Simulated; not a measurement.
Program: an electronic-structure code.

Input file:

```yaml
accuracy: low
crystal:
  lattice:
    - [4.816907, 0.0, 0.0]
    - [0.0, 8.392786, 0.0]
    - [-1.990186, 0.0, 9.065441]
  atoms:
    - { symbol: Cu, position: [0.93041, 0.064973, 0.677635] }
    - { symbol: Cu, position: [0.93041, 0.435027, 0.677635] }
    - { symbol: Cu, position: [0.06959, 0.564973, 0.322365] }
    - { symbol: Cu, position: [0.06959, 0.935027, 0.322365] }
    - { symbol: P, position: [0.510854, 0.25, 0.851337] }
    - { symbol: P, position: [0.407732, 0.25, 0.449009] }
    - { symbol: P, position: [0.592268, 0.75, 0.550991] }
    - { symbol: P, position: [0.489146, 0.75, 0.148663] }
    - { symbol: P, position: [0.318351, 0.75, 0.820461] }
    - { symbol: P, position: [0.681649, 0.25, 0.179539] }
    - { symbol: O, position: [0.665341, 0.095898, 0.826083] }
    - { symbol: O, position: [0.845911, 0.094548, 0.194893] }
    - { symbol: O, position: [0.845911, 0.405452, 0.194893] }
    - { symbol: O, position: [0.807053, 0.75, 0.240833] }
    - { symbol: O, position: [0.154089, 0.905452, 0.805107] }
    - { symbol: O, position: [0.154089, 0.594548, 0.805107] }
    - { symbol: O, position: [0.192947, 0.25, 0.759167] }
    - { symbol: O, position: [0.244682, 0.404013, 0.470343] }
    - { symbol: O, position: [0.244682, 0.095987, 0.470343] }
    - { symbol: O, position: [0.287894, 0.75, 0.445853] }
    - { symbol: O, position: [0.535417, 0.75, 0.979422] }
    - { symbol: O, position: [0.552129, 0.75, 0.718712] }
    - { symbol: O, position: [0.755318, 0.904013, 0.529657] }
    - { symbol: O, position: [0.334659, 0.595898, 0.173917] }
    - { symbol: O, position: [0.665341, 0.404102, 0.826083] }
    - { symbol: O, position: [0.334659, 0.904102, 0.173917] }
    - { symbol: O, position: [0.447871, 0.25, 0.281288] }
    - { symbol: O, position: [0.464583, 0.25, 0.020578] }
    - { symbol: O, position: [0.712106, 0.25, 0.554147] }
    - { symbol: O, position: [0.755318, 0.595987, 0.529657] }
basis:
  ecutwfc: 500.0
kpoints:
  mp_grid: { grid: [2, 1, 1] }
hamiltonian:
  xc: r2scan
scf:
  occupations: { method: fermi_dirac, width: 0.05 }
  lower_state_search: "off"
  max_iter: 50
md:
  timestep: 10
  n_steps: 30
  ensemble: npt_langevin
  temperature: 900.0
  initial_velocities: maxwell_boltzmann
  seed: 635714
  friction: 0.05
  pressure: 10.0
  fix_cell: [shape]
```

Launched with:

```bash
$ dft run input.yaml --threads 2 --pin off --max-ram 5120MiB --backend cpu --events-out ev --progress --plain --runs-dir out
```

Task: What happens?

Result: The program failed during the run.

```
[...]
Error: the trajectory broke down at step 10: the cell has come to a rate or to vectors that no solve can be made at, or its volume has changed by a factor of 2 in that one step. The stress is far from md.pressure or a slab's md.stress_2d (relax the cell to it first: relax.cell), or md.timestep is too long for the atoms. If the run saves its states (checkpoint.write), this one is not saved and a resume repeats this step from the last saved state, or from the start if there is none
```

Run time: the r2SCAN dynamics run behind this (30 atoms in its input) lasted 13 min of wall time on 2 threads of Arm Neoverse V1, with a peak memory of 2.5 GiB. The host was shared, and the program was a development build.
